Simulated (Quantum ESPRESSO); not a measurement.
# LiRh (P-6m2) in Quantum ESPRESSO: convergence with k mesh

Aim: find how far k mesh must go before the results for LiRh settle, at LDA. This setting moves, with any that are tied to it; all else stays.

Program: Quantum ESPRESSO 7.5. These are calculated values, not measurements. Logs are shortened: lines on timing, memory, paths and dates and some standing lists are left out, and cuts for length are marked.

### Step 1. The crystal as given

The structure is hexagonal, space group P-6m2 (No. 187). The conventional cell has a = 2.652 Å, b = 2.652 Å, c = 4.327 Å, α = 90.00°, β = 90.00°, γ = 120.00°. Rh (site symmetry -6m2) has 6 Li at 2.65 Å and 6 Rh at 2.65 Å as nearest neighbours. Li (site symmetry -6m2) is surrounded by 6 Rh at 2.65 Å and 6 Li at 2.65 Å.

The cell comes from a database or a generator and needn't be the stable form of this composition.

### Step 2. With k mesh 2 × 2 × 1

Input file pw.in:

```
&CONTROL
  calculation = 'scf'
  prefix = 'pwscf'
  outdir = './tmp'
  pseudo_dir = './pseudo'
  tprnfor = .true.
  tstress = .true.
  disk_io = 'nowf'
/
&SYSTEM
  ibrav = 0
  nat = 2
  ntyp = 2
  ecutwfc = 96
  nbnd = 16
  occupations = 'smearing'
  smearing = 'mv'
  degauss = 0.00734986
/
&ELECTRONS
  conv_thr = 4d-10
  electron_maxstep = 120
  mixing_beta = 0.5
/
ATOMIC_SPECIES
Rh   102.9055 Rh.upf
Li     6.9400 Li.upf
CELL_PARAMETERS angstrom
   2.6523004602    0.0000000000    0.0000000000
  -1.3261502301    2.2969595770    0.0000000000
   0.0000000000    0.0000000000    4.3266044100
ATOMIC_POSITIONS crystal
Rh     0.6666666667    0.3333333333    0.0000000000
Li     0.0000000000    0.0000000000    0.5000000000
K_POINTS automatic
2 2 1 0 0 0
```

Potentials or basis: PseudoDojo 0.4.1 SR LDA stringent.

Started as:

```
> OMP_NUM_THREADS=1 pw.x -in pw.in > pw.out
```

It took 3.4 s on 1 thread of Intel Xeon at 2.70GHz, shared host; peak memory 0.05 GiB.

What came out:

* Free energy: -3387.4916 eV
* Pressure: 0.5 GPa
* Band gap on the k mesh: none (metal or under the smearing width)

### Step 3. With k mesh 3 × 3 × 2

pw.in, as its differences from that of step 2:

```diff
@@ -35,2 +35,2 @@
 K_POINTS automatic
-2 2 1 0 0 0
+3 3 2 0 0 0
```

Potentials or basis: PseudoDojo 0.4.1 SR LDA stringent.

Started as:

```
> OMP_NUM_THREADS=1 pw.x -in pw.in > pw.out
```

Wall time 3.9 s (1 thread of Intel Xeon at 2.70GHz, shared host); peak memory 0.05 GiB.

What came out:

| Item | Value |
| --- | --- |
| Free energy | -3388.0868 eV |
| Pressure | 2.2 GPa |
| Band gap on the k mesh | none (metal or under the smearing width) |

### Step 4. With k mesh 5 × 5 × 3

pw.in, as its differences from that of step 3:

```diff
@@ -35,2 +35,2 @@
 K_POINTS automatic
-3 3 2 0 0 0
+5 5 3 0 0 0
```

Started as:

```
> OMP_NUM_THREADS=1 pw.x -in pw.in > pw.out
```

Wall time 5.4 s (1 thread of Intel Xeon at 2.70GHz, shared host); peak memory 0.06 GiB.

What came out:

```
Free energy            : -3389.1448 eV
Pressure               : -7.3 GPa
Band gap on the k mesh : none (metal or under the smearing width)
```

### Step 5. With k mesh 7 × 7 × 4

pw.in, as its differences from that of step 4:

```diff
@@ -35,2 +35,2 @@
 K_POINTS automatic
-5 5 3 0 0 0
+7 7 4 0 0 0
```

Started as:

```
> OMP_NUM_THREADS=1 pw.x -in pw.in > pw.out
```

It took 11 s on 1 thread of Intel Xeon at 2.70GHz, shared host; peak memory 0.07 GiB.

What came out:

```
Free energy            : -3389.0933 eV
Pressure               : -6.3 GPa
Band gap on the k mesh : none (metal or under the smearing width)
```

### Step 6. With k mesh 8 × 8 × 4

pw.in, as its differences from that of step 5:

```diff
@@ -35,2 +35,2 @@
 K_POINTS automatic
-7 7 4 0 0 0
+8 8 4 0 0 0
```

Potentials or basis: PseudoDojo 0.4.1 SR LDA stringent.

Started as:

```
> OMP_NUM_THREADS=1 pw.x -in pw.in > pw.out
```

It took 13 s on 1 thread of Intel Xeon at 2.70GHz, shared host; peak memory 0.07 GiB.

It converged, with:

| Item | Value |
| --- | --- |
| Free energy | -3389.0996 eV |
| Pressure | -6.6 GPa |
| Band gap on the k mesh | none (metal or under the smearing width) |

### Step 7. With k mesh 10 × 10 × 5

pw.in, as its differences from that of step 6:

```diff
@@ -35,2 +35,2 @@
 K_POINTS automatic
-8 8 4 0 0 0
+10 10 5 0 0 0
```

Started as:

```
> OMP_NUM_THREADS=1 pw.x -in pw.in > pw.out
```

Run time: 18 s. Hardware: 1 thread of Intel Xeon at 2.70GHz, shared host; peak memory 0.08 GiB.

It converged, with:

```yaml
Free_energy: -3389.0766 eV
Pressure: -6.2 GPa
Band_gap_on_the_k_mesh: none (metal or under the smearing width)
```

### Step 8. With k mesh 11 × 11 × 6

pw.in, as its differences from that of step 7:

```diff
@@ -35,2 +35,2 @@
 K_POINTS automatic
-10 10 5 0 0 0
+11 11 6 0 0 0
```

Started as:

```
> OMP_NUM_THREADS=1 pw.x -in pw.in > pw.out
```

Wall time 31 s (1 thread of Intel Xeon at 2.70GHz, shared host); peak memory 0.09 GiB.

The run converged. Its results:

| Item | Value |
| --- | --- |
| Free energy | -3389.1087 eV |
| Pressure | -6.6 GPa |
| Band gap on the k mesh | none (metal or under the smearing width) |

### Step 9. With k mesh 13 × 13 × 7

pw.in, as its differences from that of step 8:

```diff
@@ -35,2 +35,2 @@
 K_POINTS automatic
-11 11 6 0 0 0
+13 13 7 0 0 0
```

Potentials or basis: PseudoDojo 0.4.1 SR LDA stringent.

Started as:

```
> OMP_NUM_THREADS=1 pw.x -in pw.in > pw.out
```

Run time: 34 s. Hardware: 1 thread of Intel Xeon at 2.70GHz, shared host; peak memory 0.11 GiB.

It converged, with:

```yaml
Free_energy: -3389.0970 eV
Pressure: -6.5 GPa
Band_gap_on_the_k_mesh: none (metal or under the smearing width)
```

### Step 10. With k mesh 15 × 15 × 8

pw.in, as its differences from that of step 9:

```diff
@@ -35,2 +35,2 @@
 K_POINTS automatic
-13 13 7 0 0 0
+15 15 8 0 0 0
```

Potentials or basis: PseudoDojo 0.4.1 SR LDA stringent.

Started as:

```
> OMP_NUM_THREADS=1 pw.x -in pw.in > pw.out
```

pw.out:

```text
This program is part of the open-source Quantum ESPRESSO suite
     for quantum simulation of materials; please cite
[... 6 lines left out ...]
     using ibrav=0 with symmetry is DISCOURAGED, use correct ibrav instead

     G-vector sticks info
     --------------------
     sticks:   dense  smooth     PW     G-vecs:    dense   smooth      PW
     Sum         673     673    199                22623    22623    3717

     Using Slab Decomposition

     bravais-lattice index     =            0
     lattice parameter (alat)  =       5.0121  a.u.
     unit-cell volume          =     177.8770 (a.u.)^3
     number of atoms/cell      =            2
     number of atomic types    =            2
     number of electrons       =        20.00
     number of Kohn-Sham states=           16
     kinetic-energy cutoff     =      96.0000  Ry
     charge density cutoff     =     384.0000  Ry
     scf convergence threshold =      4.0E-10
     mixing beta               =       0.5000
     number of iterations used =            8  plain     mixing
     Exchange-correlation= SLA  PW   NOGX NOGC
                           (   1   4   0   0   0   0   0)

     celldm(1)=   5.012121  celldm(2)=   0.000000  celldm(3)=   0.000000
     celldm(4)=   0.000000  celldm(5)=   0.000000  celldm(6)=   0.000000

     crystal axes: (cart. coord. in units of alat)
               a(1) = (   1.000000   0.000000   0.000000 )
               a(2) = (  -0.500000   0.866025   0.000000 )
               a(3) = (   0.000000   0.000000   1.631265 )

     reciprocal axes: (cart. coord. in units 2 pi/alat)
               b(1) = (  1.000000  0.577350 -0.000000 )
               b(2) = (  0.000000  1.154701  0.000000 )
               b(3) = (  0.000000 -0.000000  0.613021 )

     PseudoPot. # 1 for Rh read from file:
     Rh.upf
     Pseudo is Norm-conserving + core correction, Zval = 17.0
     Generated using ONCVPSP code by D. R. Hamann
     Using radial grid of 1530 points,  6 beta functions with:
                l(1) =   0
                l(2) =   0
                l(3) =   1
                l(4) =   1
                l(5) =   2
                l(6) =   2

     PseudoPot. # 2 for Li read from file:
     Li.upf
     Pseudo is Norm-conserving, Zval =  3.0
     Generated using ONCVPSP code by D. R. Hamann
     Using radial grid of 1944 points,  4 beta functions with:
                l(1) =   0
                l(2) =   0
                l(3) =   1
                l(4) =   1

     atomic species   valence    mass     pseudopotential
     Rh               17.00   102.90550     Rh( 1.00)
     Li                3.00     6.94000     Li( 1.00)

     12 Sym. Ops. (no inversion) found

   Cartesian axes

     site n.     atom                  positions (alat units)
         1        Rh     tau(   1) = (   0.5000000   0.2886751   0.0000000  )
         2        Li     tau(   2) = (   0.0000000   0.0000000   0.8156324  )

     number of k points=   135  Marzari-Vanderbilt smearing, width (Ry)=  0.0073

     Number of k-points >= 100: set verbosity='high' to print them.

     Dense  grid:    22623 G-vectors     FFT dimensions: (  32,  32,  54)

     Initial potential from superposition of free atoms

     starting charge      19.9949, renormalised to      20.0000
     Starting wfcs are   12 randomized atomic wfcs +    4 random wfcs

     Self-consistent Calculation

     iteration #  1     ecut=    96.00 Ry     beta= 0.50
     Davidson diagonalization with overlap
     ethr =  1.00E-02,  avg # of iterations =  4.7

     total energy              =    -248.97074998 Ry
     estimated scf accuracy    <       0.28252001 Ry

     iteration #  2     ecut=    96.00 Ry     beta= 0.50
     Davidson diagonalization with overlap
     ethr =  1.41E-03,  avg # of iterations =  2.0

     total energy              =    -249.03897738 Ry
     estimated scf accuracy    <       0.37378127 Ry

     iteration #  3     ecut=    96.00 Ry     beta= 0.50
     Davidson diagonalization with overlap
     ethr =  1.41E-03,  avg # of iterations =  1.1
[... 36 lines left out ...]
     total energy              =    -249.09687548 Ry
     estimated scf accuracy    <          6.5E-09 Ry

     iteration #  9     ecut=    96.00 Ry     beta= 0.50
     Davidson diagonalization with overlap
     ethr =  3.27E-11,  avg # of iterations =  2.0

     total energy              =    -249.09687548 Ry
     estimated scf accuracy    <          4.9E-10 Ry

     iteration # 10     ecut=    96.00 Ry     beta= 0.50
     Davidson diagonalization with overlap
     ethr =  2.45E-12,  avg # of iterations =  2.0

     End of self-consistent calculation

     Number of k-points >= 100: set verbosity='high' to print the bands.

     the Fermi energy is    12.1708 ev

!    total energy              =    -249.09687548 Ry
     estimated scf accuracy    <          1.8E-11 Ry
     smearing contrib. (-TS)   =       0.00008084 Ry
     internal energy E=F+TS    =    -249.09695633 Ry

     The total energy is F=E-TS. E is the sum of the following terms:
     one-electron contribution =    -122.78817685 Ry
     hartree contribution      =      68.30339044 Ry
     xc contribution           =     -40.98758946 Ry
     ewald contribution        =    -153.62458045 Ry

     convergence has been achieved in  10 iterations

     Forces acting on atoms (cartesian axes, Ry/au):

     atom    1 type  1   force =     0.00000000    0.00000000    0.00000000
     atom    2 type  2   force =     0.00000000    0.00000000    0.00000000

     Total force =     0.000000     Total SCF correction =     0.000000

     Computing stress (Cartesian axis) and pressure

          total   stress  (Ry/bohr**3)                   (kbar)     P=      -68.57
  -0.00056941   0.00000000   0.00000000          -83.76        0.00        0.00
   0.00000000  -0.00056941   0.00000000            0.00      -83.76        0.00
   0.00000000   0.00000000  -0.00025953            0.00        0.00      -38.18

=------------------------------------------------------------------------------=
   JOB DONE.
=------------------------------------------------------------------------------=
```

It took 64 s on 1 thread of Intel Xeon at 2.70GHz, shared host; peak memory 0.14 GiB.

What came out:

```yaml
Free_energy: -3389.1356 eV
Pressure: -6.9 GPa
Band_gap_on_the_k_mesh: none (metal or under the smearing width)
```

### Step 11. Result

```tsv
k mesh	energy less the tightest run, at zero smearing (meV/atom)	pressure (GPa)	SCF cycles	CPU time (s)	peak memory (GiB)
2 × 2 × 1	822.04	0.54	23	3.3	0.05
3 × 3 × 2	524.42	2.18	11	3.9	0.05
5 × 5 × 3	-4.59	-7.26	11	5.4	0.06
7 × 7 × 4	21.16	-6.32	9	11	0.07
8 × 8 × 4	18.04	-6.59	10	13	0.07
10 × 10 × 5	29.54	-6.24	10	18	0.08
11 × 11 × 6	13.47	-6.64	10	31	0.09
13 × 13 × 7	19.34	-6.49	9	34	0.11
15 × 15 × 8	0.00	-6.86	10	64	0.14
```

Not settled before the last step: the energy (to 1 meV/atom), the pressure (to 0.1 GPa). Meshes of other sizes hit other points, so gaps and Fermi surfaces needn't settle smoothly. The tightest run that finished is the yardstick and may itself not be fully converged.
